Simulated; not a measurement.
# Na2C2N: from a guess to a relaxed structure, part 3 of 3

Aim: relax a trial structure of Na2C2N and see where it ends.

DFT PBE, scalar-relativistic, plane waves, PAW. The steps go on from the part before.

## 6. Relaxation on the finer mesh

The end of the coarse run is made exact in the group found at a tolerance of 0.06 Å and reduced to its primitive cell.

input.yaml

```yaml
crystal:
  lattice:
    - [-1.7326710276, 2.2014686227, 3.783525043]
    - [1.7326710276, -2.2014686227, 3.783525043]
    - [1.7326710276, 2.2014686227, -3.783525043]
  atoms:
    - { symbol: Na, position: [0.7394200224, 0.2394200224, 0.5] }
    - { symbol: Na, position: [0.2605799776, 0.7605799776, 0.5] }
    - { symbol: C, position: [0.646312964, 0.5, 0.146312964] }
    - { symbol: C, position: [0.353687036, 0.5, 0.853687036] }
    - { symbol: "N", position: [0.0, 0.0, 0.0] }
basis:
  ecutwfc: 420
kpoints:
  mp_grid: { grid: [14, 14, 14] }
hamiltonian:
  xc: pbe
scf:
  occupations: { method: gaussian, width: 0.1 }
output:
  forces: true
  stress: true
  eigenvalues: true
  write_density: true
  write_potential: true
  elf: true
  volumetric_format: npy
relax:
  adjacent_minimum: "off"
  f_tol: 0.01
  max_steps: 80
  cell: { stress_tol: 0.05 }
```

On the command line:

```console
> dft run input.yaml --threads 1 --pin off --max-ram 2560MiB --backend cpu --events-out ev --progress --plain --runs-dir out
```

Standard output:

```text
Warning: RAYON_NUM_THREADS=1 ignored (pool sized by the plan → 1); use --threads N
Engine: dft, aarch64-unknown-linux-gnu
Pseudopotentials: kind: paw
Pseudopotential: Na, paw, valence charge 9, recommended cutoff 420 eV (normal), Na.paw
Pseudopotential: C, paw, valence charge 4, recommended cutoff 420 eV (normal), C.paw
Pseudopotential: N, paw, valence charge 5, recommended cutoff 420 eV (normal), N.paw
Functional definition: PBE
  parameter kappa = 0.804
  parameter beta = 0.06672455060314922
  exchange = pbe_x(kappa = kappa, mu = beta*pi^2/3)
  correlation = pbe_c(beta = beta)
Crystal: 5 atoms, lattice volume = 57.728 Å³
Basis set: ecut = 420 eV, 1127 PW (Γ), exchange–correlation on 64×64×64 points (8 copies of the dense FFT grid, shifted against one another)
Bands: 21, of which v1, the nominal top of the filled ones, is band 16 counted from 1 (15 counted from 0)
Symmetry: 8 space group operations
Space group: Immm (ITA 71), of the structure as read, at distance tolerance 3.9e-5 Å
k-points: 428 of 2744
Non-local potential: Na, projectors of the file, l = 0: 3, l = 1: 2, l = 2: 1
Non-local potential: C, projectors of the file, l = 0: 2, l = 1: 2, l = 2: 1
Non-local potential: N, projectors of the file, l = 0: 2, l = 1: 2, l = 2: 1
PAW form: soft (Blöchl's): semilocal exchange-correlation on the pseudo side does not see the compensation charge
PAW one-centre angular grid: Na, 110 points (default); XC on 64 Gauss nodes
PAW one-centre angular grid: C, 110 points (default); XC on 64 Gauss nodes
PAW one-centre angular grid: N, 110 points (default); XC on 64 Gauss nodes
Initial density: superposition of atomic densities (neutral atoms: chi_scale 0, normalization atom), corrected by the library's trained network
Initial wavefunctions: pseudopotential atomic-orbital guess
Functional: x = pbe(κ = 0.804, μ = 0.2195149727645171), c = pbe(β = 0.06672455060314922)
SCF iter   1: F=—  HF=-3852.662129 eV  |F-HF|=—  |Δ(HF+E_count)|=         —  Δρ=7.00e-3  dr2=3.50e-2  ethr=1.77e-3  ⟨swp⟩=5.5  Hψ=38973  notcnv=0
preconditioner: auto → Kerker (q_TF=auto, 2.460 Å⁻¹)  [metal: Δε(μ)=0.006 eV  Ē_g=18.301 eV  σ=0.100 eV  W_gap=0.03  n_scr=14 (ndim 8)  ℏωp=25.4 eV  f_vac=0.000  D(μ)=0.94/eV (n_scr^D=6)]
SCF iter   2: F=—  HF=-3852.660875 eV  |F-HF|=—  |Δ(HF+E_count)|=   1.25e-3  Δρ=3.88e-3  dr2=1.41e-2  ethr=1.13e-4  ⟨swp⟩=1.1  Hψ=12448  notcnv=0
SCF iter   3: F=—  HF=-3852.659409 eV  |F-HF|=—  |Δ(HF+E_count)|=   1.47e-3  Δρ=9.54e-4  dr2=9.45e-4  ethr=4.54e-5  ⟨swp⟩=2.1  Hψ=9767  notcnv=0
SCF iter   4: F=—  HF=-3852.659246 eV  |F-HF|=—  |Δ(HF+E_count)|=   1.63e-4  Δρ=5.24e-4  dr2=1.92e-4  ethr=3.05e-6  ⟨swp⟩=2.0  Hψ=14049  notcnv=0
SCF iter   5: F=—  HF=-3852.659185 eV  |F-HF|=—  |Δ(HF+E_count)|=   6.10e-5  Δρ=1.86e-4  dr2=2.29e-5  ethr=6.18e-7  ⟨swp⟩=2.8  Hψ=15284  notcnv=0
SCF iter   6: F=—  HF=-3852.659161 eV  |F-HF|=—  |Δ(HF+E_count)|=   2.34e-5  Δρ=5.03e-5  dr2=1.20e-6  ethr=7.38e-8  ⟨swp⟩=2.0  Hψ=14163  notcnv=0
SCF iter   7: F=-3852.659161 eV  HF=-3852.659161 eV  |F-HF|=2.33e-8  |Δ(HF+E_count)|=   3.43e-7  Δρ=1.03e-5  dr2=6.41e-8  ethr=3.23e-10  ⟨swp⟩=10.2  Hψ=61756  notcnv=0
SCF 1 converged in 7 iterations: F = -3852.659161 eV  dr2 = 6.41e-8
relax step   1: F+E_penalty+E_count = -3852.65916098 eV  Δ(F+E_penalty+E_count) = +0.000e0 eV  max|allowed force component| = 8.296e-2 eV/Å  Δτ_max = 0.0000 Å  P = -0.289 GPa  Ω = 57.728 Å³  (7 SCF iters, dr2 threshold 1.00e-7 eV, accepted)
Crystal: 5 atoms, lattice volume = 57.599 Å³
Basis set: ecut = 420 eV, 1119 PW (Γ), exchange–correlation on 64×64×64 points (8 copies of the dense FFT grid, shifted against one another)
Initial density: handed on by an earlier stage of this run
Initial wavefunctions: those handed on with the density
iter 1 solved again at ethr=5.32e-7 eV; its pass at ethr=3.10e-3 eV (dr2=1.65e-4 eV) is discarded
SCF iter   1: F=—  HF=-3852.659755 eV  |F-HF|=—  |Δ(HF+E_count)|=         —  Δρ=4.29e-4  dr2=1.62e-4  ethr=5.32e-7  ⟨swp⟩=2.0  Hψ=44894  notcnv=0
preconditioner: auto → Kerker (q_TF=auto, 2.461 Å⁻¹)  [metal: Δε(μ)=0.008 eV  Ē_g=18.271 eV  σ=0.100 eV  W_gap=0.04  n_scr=14 (ndim 8)  ℏωp=25.4 eV  f_vac=0.000  D(μ)=0.96/eV (n_scr^D=6)]
SCF iter   2: F=—  HF=-3852.659707 eV  |F-HF|=—  |Δ(HF+E_count)|=   4.84e-5  Δρ=2.52e-4  dr2=6.38e-5  ethr=5.21e-7  ⟨swp⟩=1.0  Hψ=8988  notcnv=0
SCF iter   3: F=—  HF=-3852.659691 eV  |F-HF|=—  |Δ(HF+E_count)|=   1.60e-5  Δρ=3.97e-5  dr2=1.32e-6  ethr=2.06e-7  ⟨swp⟩=2.0  Hψ=10571  notcnv=0
iter 4 did not close the SCF: its close was put off for the readings that it lacked (scf_convergence_deferred on its scf_iter line)
SCF iter   4: F=-3852.659690 eV  HF=-3852.659690 eV  |F-HF|=1.20e-7  |Δ(HF+E_count)|=   3.77e-7  Δρ=1.60e-5  dr2=1.90e-7  ethr=4.27e-9  ⟨swp⟩=2.0  Hψ=14197  notcnv=0
iter 5 did not close the SCF: its close was put off for the readings that it lacked (scf_convergence_deferred on its scf_iter line)
SCF iter   5: F=-3852.659690 eV  HF=-3852.659690 eV  |F-HF|=4.28e-10  |Δ(HF+E_count)|=   5.43e-8  Δρ=5.52e-6  dr2=2.16e-8  ethr=6.12e-10  ⟨swp⟩=2.1  Hψ=14486  notcnv=0
SCF iter   6: F=-3852.659690 eV  HF=-3852.659690 eV  |F-HF|=1.88e-10  |Δ(HF+E_count)|=   2.55e-9  Δρ=1.56e-6  dr2=2.35e-9  ethr=6.95e-11  ⟨swp⟩=5.4  Hψ=46951  notcnv=0
SCF 2 converged in 6 iterations: F = -3852.659690 eV  dr2 = 2.35e-9
relax step   2: F+E_penalty+E_count = -3852.65969038 eV  Δ(F+E_penalty+E_count) = -5.294e-4 eV  max|allowed force component| = 1.511e-2 eV/Å  Δτ_max = 0.0008 Å  P = -0.105 GPa  Ω = 57.599 Å³  energy of the carried Pulay correction = +2.621e-4 eV  (6 SCF iters, dr2 threshold 4.30e-7 eV, accepted)
Crystal: 5 atoms, lattice volume = 57.510 Å³
iter 1 solved again at ethr=1.45e-7 eV; its pass at ethr=3.10e-3 eV (dr2=4.50e-5 eV) is discarded
SCF iter   1: F=—  HF=-3852.659939 eV  |F-HF|=—  |Δ(HF+E_count)|=         —  Δρ=2.29e-4  dr2=4.51e-5  ethr=1.45e-7  ⟨swp⟩=2.0  Hψ=45000  notcnv=0
preconditioner: auto → Kerker (q_TF=auto, 2.461 Å⁻¹)  [metal: Δε(μ)=0.008 eV  Ē_g=18.279 eV  σ=0.100 eV  W_gap=0.04  n_scr=14 (ndim 8)  ℏωp=25.4 eV  f_vac=0.000  D(μ)=0.96/eV (n_scr^D=6)]
SCF iter   2: F=—  HF=-3852.659909 eV  |F-HF|=—  |Δ(HF+E_count)|=   2.98e-5  Δρ=1.34e-4  dr2=1.73e-5  ethr=1.45e-7  ⟨swp⟩=1.0  Hψ=8988  notcnv=0
SCF iter   3: F=—  HF=-3852.659905 eV  |F-HF|=—  |Δ(HF+E_count)|=   4.11e-6  Δρ=2.06e-5  dr2=3.18e-7  ethr=5.58e-8  ⟨swp⟩=2.0  Hψ=10233  notcnv=0
iter 4 did not close the SCF: its close was put off for the readings that it lacked (scf_convergence_deferred on its scf_iter line)
SCF iter   4: F=-3852.659905 eV  HF=-3852.659905 eV  |F-HF|=2.77e-8  |Δ(HF+E_count)|=   7.76e-8  Δρ=7.99e-6  dr2=5.21e-8  ethr=1.03e-9  ⟨swp⟩=2.0  Hψ=13989  notcnv=0
iter 5 did not close the SCF: its close was put off for the readings that it lacked (scf_convergence_deferred on its scf_iter line)
SCF iter   5: F=-3852.659905 eV  HF=-3852.659905 eV  |F-HF|=1.94e-10  |Δ(HF+E_count)|=   1.29e-8  Δρ=2.86e-6  dr2=4.76e-9  ethr=1.68e-10  ⟨swp⟩=2.7  Hψ=15713  notcnv=0
SCF iter   6: F=-3852.659905 eV  HF=-3852.659905 eV  |F-HF|=9.28e-11  |Δ(HF+E_count)|=  9.14e-10  Δρ=7.02e-7  dr2=5.13e-10  ethr=1.54e-11  ⟨swp⟩=5.0  Hψ=46432  notcnv=0
SCF 3 converged in 6 iterations: F = -3852.659905 eV  dr2 = 5.13e-10
relax step   3: F+E_penalty+E_count = -3852.65990524 eV  Δ(F+E_penalty+E_count) = -2.149e-4 eV  max|allowed force component| = 5.142e-3 eV/Å  Δτ_max = 0.0008 Å  P = +0.004 GPa  Ω = 57.510 Å³  energy of the carried Pulay correction = +4.433e-4 eV  (6 SCF iters, dr2 threshold 5.99e-8 eV, accepted)
[... 17 lines left out ...]
relax step   4: F+E_penalty+E_count = -3852.65948884 eV  Δ(F+E_penalty+E_count) = +4.164e-4 eV  max|allowed force component| = 5.300e-3 eV/Å  Δτ_max = 0.0000 Å  P = -0.006 GPa  Ω = 57.510 Å³  stress off target by 5.16e-2 GPa  SCF on the basis re-selected at this cell (its energy is not comparable with the rows above)  (9 SCF iters)
[... 13 lines left out ...]
relax step   5: F+E_penalty+E_count = -3852.65953393 eV  Δ(F+E_penalty+E_count) = -4.509e-5 eV  max|allowed force component| = 6.611e-3 eV/Å  Δτ_max = 0.0005 Å  P = +0.006 GPa  Ω = 57.485 Å³  energy of the carried Pulay correction = +3.209e-5 eV  (6 SCF iters, dr2 threshold 6.65e-9 eV, accepted)
iter 1 solved again at ethr=6.26e-8 eV; its pass at ethr=3.10e-3 eV (dr2=1.94e-5 eV) is discarded
SCF iter   1: F=—  HF=-3852.659530 eV  |F-HF|=—  |Δ(HF+E_count)|=         —  Δρ=4.15e-6  dr2=1.57e-9  ethr=6.26e-8  ⟨swp⟩=4.2  Hψ=62830  notcnv=0
eigensolver tolerance schedule: the retry pair's looser diagonalisation over-reported the residual by 12367.62 of it (diagonalisation noise at 0.33 of the residual, at the tolerance the schedule requests for it); recorded, not acted on — ethr = c·dr2/N_el stays at c = 1.0e-1
SCF iter   2: F=—  HF=-3852.659507 eV  |F-HF|=—  |Δ(HF+E_count)|=   2.35e-5  Δρ=2.03e-6  dr2=3.69e-10  ethr=5.06e-12  ⟨swp⟩=3.2  Hψ=19970  notcnv=0
SCF iter   3: F=—  HF=-3852.659507 eV  |F-HF|=—  |Δ(HF+E_count)|=   1.77e-9  Δρ=1.03e-6  dr2=1.49e-10  ethr=1.19e-12  ⟨swp⟩=2.0  Hψ=11349  notcnv=0
iter 4 did not close the SCF: its close was put off for the readings that it lacked (scf_convergence_deferred on its scf_iter line)
SCF iter   4: F=-3852.659507 eV  HF=-3852.659507 eV  |F-HF|=4.55e-12  |Δ(HF+E_count)|=  6.11e-10  Δρ=1.36e-7  dr2=2.30e-11  ethr=1.00e-12  ⟨swp⟩=2.0  Hψ=11867  notcnv=0
iter 5 did not close the SCF: its close was put off for the readings that it lacked (scf_convergence_deferred on its scf_iter line)
SCF iter   5: F=-3852.659507 eV  HF=-3852.659507 eV  |F-HF|=4.55e-13  |Δ(HF+E_count)|=  2.27e-12  Δρ=8.42e-8  dr2=5.70e-12  ethr=1.00e-12  ⟨swp⟩=1.0  Hψ=8988  notcnv=0
iter 6 did not close the SCF: its close was put off for the readings that it lacked (scf_convergence_deferred on its scf_iter line)
SCF iter   6: F=-3852.659507 eV  HF=-3852.659507 eV  |F-HF|=9.09e-13  |Δ(HF+E_count)|=  1.82e-12  Δρ=3.38e-8  dr2=3.84e-13  ethr=1.00e-12  ⟨swp⟩=1.0  Hψ=8988  notcnv=0
iter 7 did not close the SCF: its close was put off for the readings that it lacked (scf_convergence_deferred on its scf_iter line)
SCF iter   7: F=-3852.659507 eV  HF=-3852.659507 eV  |F-HF|=1.36e-12  |Δ(HF+E_count)|=  4.55e-13  Δρ=1.14e-8  dr2=4.51e-14  ethr=1.00e-12  ⟨swp⟩=1.0  Hψ=8988  notcnv=0
SCF iter   8: F=-3852.659507 eV  HF=-3852.659507 eV  |F-HF|=9.09e-13  |Δ(HF+E_count)|=  4.55e-13  Δρ=4.37e-9  dr2=7.35e-15  ethr=1.00e-12  ⟨swp⟩=3.0  Hψ=28553  notcnv=0
SCF 6 converged in 8 iterations: F = -3852.659507 eV  dr2 = 7.35e-15
relax step   6: F+E_penalty+E_count = -3852.65950661 eV  Δ(F+E_penalty+E_count) = +2.732e-5 eV  max|allowed force component| = 6.635e-3 eV/Å  Δτ_max = 0.0000 Å  P = +0.006 GPa  Ω = 57.485 Å³  stress off target by 2.70e-2 GPa  SCF on the basis re-selected at this cell (its energy is not comparable with the rows above)  (8 SCF iters)
basis re-selected at this cell: Δ(F+E_penalty+E_count) = +2.732e-5 eV, ΔP = -0.000 GPa vs the last step (what re-selecting the basis moved, of the pressure what is left beyond the Pulay correction that the steps carried, after the strain that the cell walked since its last selection, with what the two solves' SCF thresholds leave and, on support functions, any second-order correction that the steps lacked; it is no measure of the basis error at this ecutwfc). This SCF's stress stands 2.70e-2 GPa from its target on what of the cell is left free (relax.cell.stress_tol is 5.00e-2 GPa) and its largest allowed force component is 6.63e-3 eV/Å (relax.f_tol is 1.00e-2 eV/Å): within both
SCF converged after 8 iterations
Free energy (F): -3852.659507 eV
Harris-Foulkes:  -3852.659507 eV  (|F-HF|=9.09e-13)
Internal energy: -3852.654715 eV  (E = F + TS)
E sigma→0 (E₀):  -3852.657111 eV
Entropy (-TS):   -0.004792 eV (-0.958 meV/atom)
Fermi energy:    5.939370 eV
--- Per-component energies (eV) ---
  E_band       = -392.777925
  E_kinetic    = 533.941318
  E_local      = -2657.478067  (includes V_loc(G=0)·N_el)
  E_nonlocal   = 333.812249
  E_hartree    = 897.742865
  E_xc         = -230.666073
  E_vxc        = -290.783744  (∫ρ·V_xc dr)
  E_paw        = -848.792458  (= ΣΔE_a)
  E_vpaw       = -107.755472  (= ΣTr[D̂ρ^β])
  E_aug_tail   = 0.000062  (compensation charges beyond the density's cutoff)
  E_ewald      = -1881.214610
  E_smearing   = -0.004792  (= −TS)
  E_closure    = 0.000000  (closes the sum)
  Σ components = -3852.659507   (vs F -3852.659507, Δ=0.00e0)
--- Forces (eV/Å), atoms counted from 1 ---
  atom   1  Na     0.00000000     0.00000000    -0.00190932
  atom   2  Na     0.00000000     0.00000000     0.00190932
  atom   3  C      0.00000000     0.00663464     0.00000000
  atom   4  C      0.00000000    -0.00663464     0.00000000
  atom   5  N      0.00000000     0.00000000     0.00000000
  max |Σ_I F_I| component: 8.67e-19 eV/Å
--- Stress (GPa, compression-positive) ---
        0.003909       0.000000       0.000000
        0.000000       0.026995       0.000000
        0.000000       0.000000      -0.014091
  P = ⅓ Tr σ = 0.0056 GPa (0.056 kbar)
--- Band table (eV; the first three rows and the last of 428) ---
  k-point 0: bands = ["-45.5809", "-45.5295", "-17.7088", "-17.5644", "-17.4394", "-17.4085", "-17.4069", "-17.3871", "-9.0127", "-6.2829", "0.1168", "2.4193", "2.6021", "4.0543", "4.6986", "6.5776", "6.8602", "8.4471", "9.3669", "10.6207", "14.5565"]
  k-point 1: bands = ["-45.5796", "-45.5307", "-17.7018", "-17.5628", "-17.4369", "-17.4234", "-17.4073", "-17.3885", "-8.9595", "-6.3379", "0.2115", "2.4435", "2.4995", "3.9389", "4.6290", "6.5359", "6.7596", "8.5210", "9.4824", "10.8787", "14.7890"]
  k-point 2: bands = ["-45.5757", "-45.5339", "-17.6867", "-17.5536", "-17.4664", "-17.4301", "-17.4064", "-17.3931", "-8.8071", "-6.4785", "0.3927", "2.3417", "2.5045", "3.5042", "4.4742", "6.3500", "6.8141", "8.6705", "9.8106", "11.3716", "15.4381"]
  k-point 427: bands = ["-45.5800", "-45.5302", "-17.7155", "-17.5697", "-17.4980", "-17.4058", "-17.4055", "-17.3626", "-8.7071", "-6.3892", "0.0181", "0.7304", "2.5901", "4.3302", "5.4590", "6.5637", "6.9175", "9.6459", "10.8671", "12.9773", "13.4857"]
--- Relaxed structure (4 steps of the walk, 4 accepted, 2 SCFs on fresh bases) ---
  F+E_penalty+E_count = -3852.65950661 eV   max|allowed force component| = 6.635e-3 eV/Å   (the final SCF, on the basis selected at the relaxed cell)
  cell:  # Å, volume = 57.4851 Å³
    - [-1.7267508715633744, 2.1990909722217755, 3.7846201108945654]
    - [1.7267508715633744, -2.1990909722217755, 3.7846201108945654]
    - [1.7267508715633744, 2.1990909722217755, -3.7846201108945654]
  atoms:
    - { symbol: Na, position: [0.7391346922086132, 0.2391346922086132, 0.4999999999999999] }
    - { symbol: Na, position: [0.2608653077913868, 0.7608653077913867, 0.5] }
    - { symbol: C, position: [0.6463298556744423, 0.4999999999999999, 0.14632985567444237] }
    - { symbol: C, position: [0.3536701443255575, 0.5, 0.8536701443255574] }
    - { symbol: N, position: [4.9249040449905666e-21, -6.947113422386533e-37, 4.924904044990566e-21] }
```

Wall time 5.1 min (1 thread of Arm Neoverse N1, shared host); peak memory 0.67 GiB.

Step by step:

```
step  energy from step 1 (eV/cell)  largest force component (eV/Å)  pressure (GPa)  volume (Å³)
   1                        0.0000                          0.0830           -0.29        57.73
   2                       -0.0005                          0.0151           -0.10        57.60
   3                       -0.0007                          0.0051            0.00        57.51
   4                       -0.0003                          0.0053           -0.01        57.51
   5                       -0.0004                          0.0066            0.01        57.49
   6                       -0.0003                          0.0066            0.01        57.49
```

Step 1 is the start. Steps 4, 6 each repeat the geometry before them on a plane-wave basis chosen anew, so the energy can jump there without any move.

Lengths and angles in the start's conventional setting:

|  | before | after | change |
| --- | --- | --- | --- |
| a (Å) | 3.465 | 3.454 | -0.3 % |
| b (Å) | 4.403 | 4.398 | -0.1 % |
| c (Å) | 7.567 | 7.569 | 0.0 % |
| volume (Å³/atom) | 11.55 | 11.50 | -0.4 % |
| shortest distance (Å) | 1.288 | 1.287 | -0.1 % |
| space group (0.01 Å) | Immm | Immm | same |

The run keeps the 8 symmetry operations of the start, so it could not have lowered the symmetry.

The maps below are laid out on this run's own conventional cell (a, b, c = 3.454, 4.398, 7.569 Å).

Density in a lattice plane of the grid's cell (edges 4.40 and 7.57 Å, at 0.000 of the third edge), which holds Na and C and N.

Ten even steps from ' ' (0.04 e/Å³) to '@' (18.94 e/Å³):
```
....                      ..
                            
                            
            --**--          
            ++@@++          
            ..--..          
                            
                            
                            
....                      ..
                            
                            
                            
            ..--..          
            ++@@++          
            --**--          
                            
                            
....                      ..
....                      ..
```
Columns run along the first of these edges and rows up along the second, over one cell in 14 and 20 even steps from the bottom left corner. Atoms in the plane (fractional): Na at (0.50, 0.24), Na at (0.50, 0.76), C at (0.15, 0.50), C at (0.85, 0.50), N at (0.00, 0.00).

ELF in the same plane.

Ten even steps from '0' (0.01) to '9' (0.94):
```
89841000001489
99830000000389
88510145410158
32100554550012
00001542461000
22200355530022
56652012102566
87788300037877
97479720279747
95059820289505
97479720279747
87787300038877
56652012102566
22200355530022
00001642451000
32100554550012
88510145410158
99830000000389
89841000001489
04741000001474
```
Columns run along the first of these edges and rows up along the second, over one cell in 14 and 20 even steps from the bottom left corner. Atoms in the plane (fractional): Na at (0.50, 0.24), Na at (0.50, 0.76), C at (0.15, 0.50), C at (0.85, 0.50), N at (0.00, 0.00).

Both are smooth fields of the valence electrons: close to the nuclei they are not physical.

Outside the cores ELF peaks at 0.94 beside N, off the lines to its neighbours, 0.8 Å from N; 0.89 beside C, off the lines to its neighbours, 0.8 Å from C; 0.87 on the C–C line, 0.7 Å from C.

## 7. Summary of results

The summary covers parts 1 to 3. Changes of volume or cell count from the first structure of part 1.

| quantity | value |
| --- | --- |
| symmetry at the end (tolerance 0.05 Å) | space group Immm (No. 71) |
| conventional cell | a = 3.454 Å, b = 4.398 Å, c = 7.569 Å, α = 90.00°, β = 90.00°, γ = 90.00° |
| volume | 11.50 Å³/atom |
| energy over the elements (uncorrected; H, N, O, F and Cl as molecules) | +1.22 eV/atom |
| gap on the mesh | none (metal) |

**Reading.** The space group Immm (No. 71) is kept, and the volume per atom shrinks by 8.8 % from the first guess. With a positive formation energy it can't be a ground state. No finished test with a distortion of lower symmetry is shown, so the end may be a saddle point. A spin-polarised run here lost its starting moments, which speaks against magnetism, though one start doesn't rule it out. Other magnetic orders were not searched.
